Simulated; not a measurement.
Program: an electronic-structure code.

input.yaml

```yaml
crystal:
  lattice:
    - [0.0, 3.977, 3.977]
    - [3.977, 0.0, 3.977]
    - [3.977, 3.977, 0.0]
  atoms:
    - { symbol: Mg, position: [0.01712345, -0.01369053, 0.01771455] }
    - { symbol: O, position: [0.25096381, 0.24325016, 0.25156428] }
    - { symbol: Mg, position: [0.01713478, -0.01369118, 0.47882034] }
    - { symbol: O, position: [0.25096112, 0.24325067, 0.75420772] }
    - { symbol: Mg, position: [0.00089097, 0.49613649, 0.00148054] }
    - { symbol: O, position: [0.25605195, 0.73060001, 0.25666223] }
    - { symbol: Mg, position: [0.00635227, 0.49203075, 0.50080136] }
    - { symbol: O, position: [0.24862053, 0.74727277, 0.75204569] }
    - { symbol: Mg, position: [0.478206, -0.01370037, 0.01774209] }
    - { symbol: O, position: [0.75360958, 0.24325452, 0.25155858] }
    - { symbol: Mg, position: [0.50123128, -0.00490527, 0.50182961] }
    - { symbol: O, position: [0.75540075, 0.23258745, 0.75599819] }
    - { symbol: Mg, position: [0.50019803, 0.49202833, 0.00696271] }
    - { symbol: O, position: [0.75145345, 0.74728236, 0.24920291] }
    - { symbol: Mg, position: [0.50019459, 0.49202554, 0.5007932] }
    - { symbol: O, position: [0.7514554, 0.74729194, 0.75204777] }
    - { symbol: H, position: [0.82680883, 1.01816775, 0.82747921] }
total_charge: 1
basis:
  ecutwfc: 420.0
kpoints:
  mp_grid: { grid: [2, 2, 2] }
hamiltonian:
  xc: pbe
  pseudopotentials: { kind: paw, paw: { folder: soft_1 } }
scf:
  occupations: { method: fermi_dirac, width: 0.05 }
  lower_state_search: "off"
  max_iter: 90
neb:
  images: 5
  f_tol: 0.03
  initial_path: linear
  max_iterations: 8
  spring: 10.0
  final_atoms:
    - { symbol: Mg, position_ang: [0.00749931, -0.00656315, -0.00045363] }
    - { symbol: O, position_ang: [0.25632272, 0.2462396, 0.24873615] }
    - { symbol: Mg, position_ang: [0.00370676, -0.0012122, 0.49876679] }
    - { symbol: O, position_ang: [0.26690485, 0.24438743, 0.7443672] }
    - { symbol: Mg, position_ang: [0.00750841, 0.49957238, -0.00044903] }
    - { symbol: O, position_ang: [0.25631709, 0.74875618, 0.24873029] }
    - { symbol: Mg, position_ang: [0.00750313, 0.49956973, 0.49340772] }
    - { symbol: O, position_ang: [0.25632032, 0.74875954, 0.74622111] }
    - { symbol: Mg, position_ang: [0.51329099, -0.01732544, 0.0213984] }
    - { symbol: O, position_ang: [0.75239121, 0.24824109, 0.25119267] }
    - { symbol: Mg, position_ang: [0.51329445, -0.0173068, 0.48267673] }
    - { symbol: O, position_ang: [0.75237721, 0.24823458, 0.74820651] }
    - { symbol: Mg, position_ang: [0.50457409, 0.49849713, -0.00152253] }
    - { symbol: O, position_ang: [0.76877093, 0.74377862, 0.24374686] }
    - { symbol: Mg, position_ang: [0.51328825, 0.52144416, 0.48264481] }
    - { symbol: O, position_ang: [0.75240136, 0.75120133, 0.74821765] }
    - { symbol: H, position_ang: [0.48149056, 1.17292471, 0.67284673] }
  order_check: true
```

Run as:

```bash
$ dft run input.yaml --threads 1 --pin off --max-ram 3072MiB --backend cpu --events-out ev --progress --plain --runs-dir out
```

What does the program answer?

The input was rejected before any iteration.

```
Error: 17 input errors — fix all and re-run
  1. invalid value for `neb.final_atoms`: atom 0 takes position alone, and under basis.gaussian position_ang alone
  2. invalid value for `neb.final_atoms`: atom 1 takes position alone, and under basis.gaussian position_ang alone
  3. invalid value for `neb.final_atoms`: atom 2 takes position alone, and under basis.gaussian position_ang alone
  4. invalid value for `neb.final_atoms`: atom 3 takes position alone, and under basis.gaussian position_ang alone
  5. invalid value for `neb.final_atoms`: atom 4 takes position alone, and under basis.gaussian position_ang alone
  6. invalid value for `neb.final_atoms`: atom 5 takes position alone, and under basis.gaussian position_ang alone
  7. invalid value for `neb.final_atoms`: atom 6 takes position alone, and under basis.gaussian position_ang alone
[...]
 15. invalid value for `neb.final_atoms`: atom 14 takes position alone, and under basis.gaussian position_ang alone
 16. invalid value for `neb.final_atoms`: atom 15 takes position alone, and under basis.gaussian position_ang alone
 17. invalid value for `neb.final_atoms`: atom 16 takes position alone, and under basis.gaussian position_ang alone
```

The PBE path search behind this (17 atoms in its input) lasted 0.03 s of wall time on one thread of Arm Neoverse V1. The host was shared, so the time is rough. The program was a development build.
